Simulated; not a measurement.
# CHGeO (quartet): correlated methods under varied settings at a displaced geometry (v2)

What do other methods and options give for CHGeO (quartet) at this geometry, and how long do they take?

Method: the settings change from run to run; program: unnamed code, Gaussian basis.

22 further runs of the same task are left out: 11 that didn't finish, 11 set aside as unsound or not needed.

### Step 1. The geometry

The geometry is a PBE0/def2-TZVP stationary point (not a proven minimum) with its atoms shifted at random (size 0.100 Å). No spin-orbit coupling is included. The filled d shell of Ge may be among the frozen orbitals whatever the setting's name suggests; the logs give the count.

4 atoms, charge 0, spin multiplicity 4.

Atoms are counted from 1 here; the program's logs count them from 0.

Bond lengths: C1–Ge2 1.970 Å, Ge2–O3 1.814 Å, O3–H4 0.923 Å. Angles: C1–Ge2–O3 98.0°, Ge2–O3–H4 115.1°.

Coordinates:

| atom | x (Å) | y (Å) | z (Å) |
| --- | --- | --- | --- |
| C1 | 0.1318 | -1.0345 | 1.4840 |
| Ge2 | -0.0331 | 0.3418 | 0.0841 |
| O3 | 0.0435 | -0.7545 | -1.3590 |
| H4 | 0.1266 | -0.3258 | -2.1726 |

### Step 2. NEVPT2(7,5)/6-31G

File in.yaml:

```yaml
crystal:
  periodic: [false, false, false]
  atoms:
    - {symbol: C, position_ang: [0.131752, -1.034504, 1.484025]}
    - {symbol: Ge, position_ang: [-0.033122, 0.341765, 0.084095]}
    - {symbol: O, position_ang: [0.043498, -0.754547, -1.358985]}
    - {symbol: H, position_ang: [0.126607, -0.325807, -2.172634]}
basis:
  gaussian: {orbitals: 6-31G}
magnetization: {spin_polarized: false, initial_magnetization: 3}
correlation: {method: sc_nevpt2, electrons: outside_noble_gas, active_space: {window: {electrons: 7, orbitals: 5}}}
scf: {lower_state_search: full}
```

Launch:

```
> dft run in.yaml --threads 1 --pin off --events-out ev --progress --plain --max-ram 2393MiB
```

Output:

```text
Functional definition: HF
  name "HF"
  cite "Fock, Z. Phys. 61, 126 (1930) doi:10.1007/BF01340294"
  parent pbe
  exchange = exact_x
  correlation = 0
485 factors; integrals over basis functions are off by at most 5.0e-4 eV
mean field evaluation 1: about -59539.3966 eV, gradient 3.4e1 eV
mean field evaluation 2: about -59539.4560 eV, gradient 3.4e1 eV
mean field evaluation 4: about -59542.8180 eV, gradient 3.7e0 eV
mean field evaluation 8: about -59543.2608 eV, gradient 1.7e0 eV
mean field evaluation 16: about -59543.3658 eV, gradient 1.3e-6 eV
mean field evaluation 32: about -59469.0551 eV, gradient 1.3e2 eV
mean field evaluation 64: about -59505.3846 eV, gradient 7.1e1 eV
mean field evaluation 96: about -59543.2722 eV, gradient 8.1e-1 eV
mean field evaluation 128: about -59501.8504 eV, gradient 1.1e2 eV
mean field evaluation 160: about -59543.3484 eV, gradient 1.1e0 eV
mean field -59543.36579622 eV, -2188.1783330680 hartree, gradient 2.1e-6 eV, S^2 3.750000; 5 other end points of the search recorded, 0 dependent functions left out
reference -59543.36579622 eV, -2188.1783330680 hartree; 25, 22 occupied and 24, 27 virtual orbitals, 485 factors
state -59543.36630246 eV, -2188.1783516721 hartree
state -59543.36630246 eV, -2188.1783516721 hartree; corrected -59548.64977173 eV, -2188.3725155866 hartree
WARN: 2 active orbitals are nearly empty or full. The corrections depend on them more than the energy does, and are more stable in an active space without them
Total energy: -59548.64977173 eV, -2188.3725155866 hartree
```

Run time: 6.5 s. Hardware: 1 thread of Arm Neoverse N1, shared host.

From the report: 10 determinants; active occupations 2.00, 2.00, 1.00, 1.00, 1.00. The report marks this result as in doubt.

### Step 3. CISD/6-31G

Changes to in.yaml since step 2:

```diff
@@ -10,3 +10,3 @@
 magnetization: {spin_polarized: false, initial_magnetization: 3}
-correlation: {method: sc_nevpt2, electrons: outside_noble_gas, active_space: {window: {electrons: 7, orbitals: 5}}}
-scf: {lower_state_search: full}
+correlation: {active_space: {ras: {orbitals: [6, 3, 24], electrons: 15, max_holes: 2, max_particles: 2}, fixed_orbitals: true}}
+output: {forces: true}
```

Same command.

Output, cut to the lines that bear on the results:

```text
Functional definition: HF
  name "HF"
  cite "Fock, Z. Phys. 61, 126 (1930) doi:10.1007/BF01340294"
  parent pbe
[...]
485 factors; integrals over basis functions are off by at most 5.0e-4 eV
[...]
mean field -59543.36579622 eV, -2188.1783330680 hartree, gradient 2.1e-6 eV, S^2 3.750000; 0 other end points of the search recorded, 0 dependent functions left out
reference -59543.36579622 eV, -2188.1783330680 hartree; 25, 22 occupied and 24, 27 virtual orbitals, 485 factors
state -59548.90816724 eV, -2188.3820114465 hartree
[...]
Total energy: -59548.90816724 eV, -2188.3820114465 hartree
Atom 0 at     0.131752    -1.034504     1.484025 Å, force    -0.003349    -0.388736     0.348462 eV/Å
Atom 1 at    -0.033122     0.341765     0.084095 Å, force    -0.045325     0.376161    -0.040459 eV/Å
Atom 2 at     0.043498    -0.754547    -1.358985 Å, force    -0.104078    -0.948409     2.496372 eV/Å
Atom 3 at     0.126607    -0.325807    -2.172634 Å, force     0.152752     0.960985    -2.804376 eV/Å
Dipole moment:     0.003201     0.516795    -0.225375 e Å
```

It took 29 s on 1 thread of Arm Neoverse N1, shared host.

From the report: 273,160 determinants.

### Step 4. BCCD on UHF/cc-pVDZ

File in.yaml:

```yaml
crystal:
  periodic: [false, false, false]
  atoms:
    - {symbol: C, position_ang: [0.131752, -1.034504, 1.484025]}
    - {symbol: Ge, position_ang: [-0.033122, 0.341765, 0.084095]}
    - {symbol: O, position_ang: [0.043498, -0.754547, -1.358985]}
    - {symbol: H, position_ang: [0.126607, -0.325807, -2.172634]}
basis:
  gaussian: {orbitals: cc-pVDZ}
magnetization: {spin_polarized: true, initial_magnetization: 3}
correlation: {method: bccd, electrons: outside_noble_gas}
accuracy: high
scf: {omitted_lower_state_checks: [cluster_reference]}
output: {forces: true}
```

Same command.

Output, cut to the lines that bear on the results:

```text
Functional definition: HF
  name "HF"
  cite "Fock, Z. Phys. 61, 126 (1930) doi:10.1007/BF01340294"
  parent pbe
[...]
1260 factors; integrals over basis functions are off by at most 4.6e-9 eV
[...]
mean field -59552.83026382 eV, -2188.5261458373 hartree, gradient 4.7e-8 eV, S^2 3.761984; 2 other end points of the search recorded, 0 dependent functions left out
16 core orbitals not correlated: weight in the atoms' cores, before any rotation towards them, 0.996 or more for the frozen orbitals, at most 0.006 for the correlated occupied ones
reference -59552.83026382 eV, -2188.5261458373 hartree; 9, 6 occupied and 35, 38 virtual orbitals, 1260 factors
second order -8.76859875 eV of doubles, -0.00000000 eV of singles
cycle   1  -9.17605710 eV  change   -4.1e-1 eV  update   1.0e-1
[...]
cycle  30  -9.60932022 eV  change  -5.6e-10 eV  update   1.2e-9
[...]
Total energy: -59562.43958405 eV, -2188.8792818421 hartree
Atom 0 at     0.131752    -1.034504     1.484025 Å, force    -0.014822    -0.231506     0.246856 eV/Å
Atom 1 at    -0.033122     0.341765     0.084095 Å, force     0.021272     0.066497    -0.563526 eV/Å
Atom 2 at     0.043498    -0.754547    -1.358985 Å, force    -0.146270    -1.193965     2.604844 eV/Å
Atom 3 at     0.126607    -0.325807    -2.172634 Å, force     0.139820     1.358974    -2.288173 eV/Å
Dipole moment:    -0.008522     0.484895    -0.325328 e Å
Checks for a lower state left out: cluster_reference
```

Run time: 52 s. Hardware: 1 thread of Arm Neoverse N1, shared host; peak memory 0.44 GiB.

From the report: ⟨S²⟩ of the determinant 3.762 (pure quartet: 3.75); correlation -9.6093 eV; largest double amplitude 0.08.

### Step 5. CCSD(T) on UHF/cc-pVDZ

Changes to in.yaml since step 4:

```diff
@@ -10,5 +10,4 @@
 magnetization: {spin_polarized: true, initial_magnetization: 3}
-correlation: {method: bccd, electrons: outside_noble_gas}
-accuracy: high
-scf: {omitted_lower_state_checks: [cluster_reference]}
+correlation: {method: ccsd_t, electrons: outside_noble_gas}
+scf: {lower_state_search: off}
 output: {forces: true}
```

The command is unchanged.

Output, cut to the lines that bear on the results:

```text
Functional definition: HF
  name "HF"
  cite "Fock, Z. Phys. 61, 126 (1930) doi:10.1007/BF01340294"
  parent pbe
[...]
633 factors; integrals over basis functions are off by at most 1.0e-3 eV
[...]
mean field -59552.82997560 eV, -2188.5261352452 hartree, gradient 6.1e-6 eV, S^2 3.761984; 0 other end points of the search recorded, 0 dependent functions left out
16 core orbitals not correlated: weight in the atoms' cores, before any rotation towards them, 0.996 or more for the frozen orbitals, at most 0.006 for the correlated occupied ones
reference -59552.82997560 eV, -2188.5261352452 hartree; 9, 6 occupied and 35, 38 virtual orbitals, 633 factors
second order -8.76858223 eV of doubles, -0.00000000 eV of singles
cycle   1  -9.15445212 eV  change   -3.9e-1 eV  update   1.0e-1
[...]
cycle  20  -9.64643400 eV  change   -1.4e-7 eV  update   2.1e-7
perturbative correction -0.29561815 eV, -0.0108637665 hartree
[...]
Total energy: -59562.77202774 eV, -2188.8914989226 hartree
Atom 0 at     0.131752    -1.034504     1.484025 Å, force    -0.013599    -0.241450     0.280333 eV/Å
Atom 1 at    -0.033122     0.341765     0.084095 Å, force     0.013175     0.193538    -0.423821 eV/Å
Atom 2 at     0.043498    -0.754547    -1.358985 Å, force    -0.150298    -1.384063     2.543907 eV/Å
Atom 3 at     0.126607    -0.325807    -2.172634 Å, force     0.150721     1.431974    -2.400418 eV/Å
Dipole moment:    -0.007632     0.469971    -0.349483 e Å
Checks for a lower state left out: starts, cluster_reference, orbital_swaps, neighbouring_geometries, increment
```

Run time: 18 s. Hardware: 1 thread of Arm Neoverse N1, shared host.

From the report: ⟨S²⟩ of the determinant 3.762 (pure quartet: 3.75); correlation -9.9421 eV; T1 0.035; largest double amplitude 0.08.

### Step 6. CCSD(T) on ROHF/cc-pVDZ

Changes to in.yaml since step 5:

```diff
@@ -9,3 +9,3 @@
   gaussian: {orbitals: cc-pVDZ}
-magnetization: {spin_polarized: true, initial_magnetization: 3}
+magnetization: {spin_polarized: false, initial_magnetization: 3}
 correlation: {method: ccsd_t, electrons: outside_noble_gas}
```

Same command.

Output, cut to the lines that bear on the results:

```text
Functional definition: HF
  name "HF"
  cite "Fock, Z. Phys. 61, 126 (1930) doi:10.1007/BF01340294"
  parent pbe
[...]
633 factors; integrals over basis functions are off by at most 1.0e-3 eV
[...]
mean field -59552.75800606 eV, -2188.5234904136 hartree, gradient 2.9e-6 eV, S^2 3.750000; 0 other end points of the search recorded, 0 dependent functions left out
16 core orbitals not correlated: weight in the atoms' cores, before any rotation towards them, 0.996 or more for the frozen orbitals, at most 0.006 for the correlated occupied ones
reference -59552.75800606 eV, -2188.5234904136 hartree; 9, 6 occupied and 35, 38 virtual orbitals, 633 factors
second order -8.77909847 eV of doubles, -0.04040834 eV of singles
cycle   1  -9.21229417 eV  change   -3.9e-1 eV  update   1.1e-1
[...]
cycle  16  -9.71405003 eV  change    2.4e-6 eV  update   2.6e-6
perturbative correction -0.29746467 eV, -0.0109316248 hartree
[...]
Total energy: -59562.76952076 eV, -2188.8914067927 hartree
Atom 0 at     0.131752    -1.034504     1.484025 Å, force    -0.013589    -0.241942     0.279970 eV/Å
Atom 1 at    -0.033122     0.341765     0.084095 Å, force     0.013091     0.194960    -0.423602 eV/Å
Atom 2 at     0.043498    -0.754547    -1.358985 Å, force    -0.150156    -1.385322     2.543958 eV/Å
Atom 3 at     0.126607    -0.325807    -2.172634 Å, force     0.150655     1.432305    -2.400326 eV/Å
Dipole moment:    -0.007588     0.469401    -0.349295 e Å
Checks for a lower state left out: starts, cluster_reference, orbital_swaps, neighbouring_geometries, increment
```

Wall time 16 s (1 thread of Arm Neoverse N1, shared host).

From the report: correlation -10.0115 eV; T1 0.039; largest double amplitude 0.08.

### Step 7. CCSDT(Q) on ROHF/STO-3G

Changes to in.yaml since step 6:

```diff
@@ -8,6 +8,4 @@
 basis:
-  gaussian: {orbitals: cc-pVDZ}
+  gaussian: {orbitals: STO-3G}
 magnetization: {spin_polarized: false, initial_magnetization: 3}
-correlation: {method: ccsd_t, electrons: outside_noble_gas}
-scf: {lower_state_search: off}
-output: {forces: true}
+correlation: {method: ccsdt_q, electrons: outside_noble_gas, diis_vectors: 1}
```

Launched as before.

Output, cut to the lines that bear on the results:

```text
Functional definition: HF
  name "HF"
  cite "Fock, Z. Phys. 61, 126 (1930) doi:10.1007/BF01340294"
  parent pbe
[...]
431 factors; integrals over basis functions are off by at most 4.4e-8 eV
[...]
mean field -58869.16898901 eV, -2163.4020573903 hartree, gradient 2.2e-6 eV, S^2 3.750000; 2 other end points of the search recorded, 0 dependent functions left out
[...]
determinant -58869.16898901 eV, -2163.4020573903 hartree, with singles and doubles -58872.06552753 eV, -2163.5085032176 hartree
determinant -58865.94358223 eV, -2163.2835258775 hartree, with singles and doubles -58869.19236275 eV, -2163.4029163593 hartree
16 core orbitals not correlated, not the lowest: weight in the atoms' cores, before any rotation towards them, 0.560 or more for the frozen orbitals, at most 0.488 for the correlated occupied ones
reference -58869.16898901 eV, -2163.4020573903 hartree; 9, 6 occupied and 4, 7 virtual orbitals, 431 factors
second order -2.15194725 eV of doubles, -0.01493309 eV of singles
cycle   1  -2.45274794 eV  change   -2.9e-1 eV  update   1.2e-1
[...]
cycle  68  -3.11899646 eV  change   -6.9e-7 eV  update   3.4e-7
perturbative correction -0.00127853 eV, -0.0000469852 hartree
Total energy: -58872.28926400 eV, -2163.5167253812 hartree
```

It took 4.9 s on 1 thread of Arm Neoverse N1, shared host.

From the report: correlation -3.1203 eV; T1 0.041; largest double amplitude 0.13.

### Step 8. HF/cc-pVDZ

Changes to in.yaml since step 7:

```diff
@@ -8,4 +8,6 @@
 basis:
-  gaussian: {orbitals: STO-3G}
-magnetization: {spin_polarized: false, initial_magnetization: 3}
-correlation: {method: ccsdt_q, electrons: outside_noble_gas, diis_vectors: 1}
+  gaussian: {orbitals: cc-pVDZ}
+magnetization: {spin_polarized: true, initial_magnetization: 3}
+hamiltonian: {xc: hf}
+scf: {lower_state_search: full}
+output: {forces: true, orbitals: {seedname: orbitals}}
```

The command is unchanged.

Output, cut to the lines that bear on the results:

```text
Functional definition: HF
  name "HF"
  cite "Fock, Z. Phys. 61, 126 (1930) doi:10.1007/BF01340294"
  parent pbe
[...]
633 factors; integrals over basis functions are off by at most 1.0e-3 eV
[...]
mean field -59552.82997560 eV, -2188.5261352452 hartree, gradient 2.1e-5 eV, S^2 3.761984; 8 other end points of the search recorded, 0 dependent functions left out
[...]
reference -59552.82997560 eV, -2188.5261352452 hartree; 25, 22 occupied and 35, 38 virtual orbitals, 633 factors
Total energy: -59552.82997560 eV, -2188.5261352452 hartree
Atom 0 at     0.131752    -1.034504     1.484025 Å, force    -0.033903    -0.103552    -0.001642 eV/Å
Atom 1 at    -0.033122     0.341765     0.084095 Å, force     0.049910    -0.341838    -0.754163 eV/Å
Atom 2 at     0.043498    -0.754547    -1.358985 Å, force    -0.056046    -0.328560     2.134463 eV/Å
Atom 3 at     0.126607    -0.325807    -2.172634 Å, force     0.040039     0.773951    -1.378659 eV/Å
Dipole moment:    -0.003376     0.462782    -0.231010 e Å
```

Run time: 8.5 s. Hardware: 1 thread of Arm Neoverse N1, shared host.

From the report: ⟨S²⟩ of the determinant 3.762 (pure quartet: 3.75).

### Step 9. CCSDT on ROHF/6-31G

File in.yaml:

```yaml
crystal:
  periodic: [false, false, false]
  atoms:
    - {symbol: C, position_ang: [0.131752, -1.034504, 1.484025]}
    - {symbol: Ge, position_ang: [-0.033122, 0.341765, 0.084095]}
    - {symbol: O, position_ang: [0.043498, -0.754547, -1.358985]}
    - {symbol: H, position_ang: [0.126607, -0.325807, -2.172634]}
basis:
  gaussian: {orbitals: 6-31G, point_charges: [{charge: 1.00, position_ang: [4.948, -0.533, 0.713]}]}
magnetization: {spin_polarized: false, initial_magnetization: 3}
correlation: {method: ccsdt, electrons: outside_noble_gas}
```

Launched as before.

Output, cut to the lines that bear on the results:

```text
Functional definition: HF
  name "HF"
  cite "Fock, Z. Phys. 61, 126 (1930) doi:10.1007/BF01340294"
  parent pbe
[...]
890 factors; integrals over basis functions are off by at most 7.3e-8 eV
[...]
mean field -59543.35436229 eV, -2188.1779128789 hartree, gradient 8.7e-6 eV, S^2 3.750000; 1 other end points of the search recorded, 0 dependent functions left out
[...]
determinant -59543.35436229 eV, -2188.1779128789 hartree, with singles and doubles -59549.46144542 eV, -2188.4023440447 hartree
determinant -59540.30153165 eV, -2188.0657234224 hartree, with singles and doubles -59546.64698495 eV, -2188.2989145297 hartree
16 core orbitals not correlated: weight in the atoms' cores, before any rotation towards them, 0.992 or more for the frozen orbitals, at most 0.009 for the correlated occupied ones
reference -59543.35436229 eV, -2188.1779128789 hartree; 9, 6 occupied and 24, 27 virtual orbitals, 890 factors
second order -5.46601578 eV of doubles, -0.03457288 eV of singles
cycle   1  -5.65814460 eV  change   -1.6e-1 eV  update   1.2e-1
[...]
cycle  24  -6.30812917 eV  change   -9.3e-7 eV  update   1.3e-6
Total energy: -59549.66249145 eV, -2188.4097323500 hartree
```

Wall time 60 s (1 thread of Arm Neoverse N1, shared host); peak memory 0.31 GiB.

From the report: correlation -6.3081 eV; T1 0.039; largest double amplitude 0.11.

### Step 10. All runs side by side

Where basis and cores are those of an earlier UCCSDT(Q)/cc-pVDZ run (-59562.8547 eV), and the state is the same kind, the miss against it is given. † marks a result that the program doubts.

| level | correlated | functions | energy (eV) | from UCCSDT(Q) (meV) | time |
| --- | --- | --- | --- | --- | --- |
| NEVPT2(7,5)/6-31G † | outside noble gas | 49 | -59548.6498 |  | 6.5 s |
| CISD/6-31G | outside noble gas | 49 | -59548.9082 |  | 29 s |
| BCCD on UHF/cc-pVDZ | outside noble gas | 60 | -59562.4396 | 415.2 | 52 s |
| CCSD(T) on UHF/cc-pVDZ | outside noble gas | 60 | -59562.7720 | 82.7 | 18 s |
| CCSD(T) on ROHF/cc-pVDZ | outside noble gas | 60 | -59562.7695 | 85.2 | 16 s |
| CCSDT(Q) on ROHF/STO-3G | outside noble gas | 29 | -58872.2893 |  | 4.9 s |
| HF/cc-pVDZ |  | 60 | -59552.8300 | 10024.8 | 8.5 s |
| CCSDT on ROHF/6-31G (beside a point charge) | outside noble gas | 49 | -59549.6625 |  | 60 s |

### Step 11. Results

| quantity | value |
| --- | --- |
| runs | 8 |
| quickest | CCSDT(Q) on ROHF/STO-3G, 4.9 s |
| slowest | CCSDT on ROHF/6-31G (beside a point charge), 60 s |

Total energies in different bases, with other cores or another treatment of relativity can't be set against each other. CCSDT on ROHF/6-31G (beside a point charge) took 12 times as long as CCSDT(Q) on ROHF/STO-3G; the jobs differ in more than the method. Among the correlated runs with a miss given, it spans +83 to +415 meV. Hartree-Fock, CASSCF and CASCI lack dynamic correlation by design.
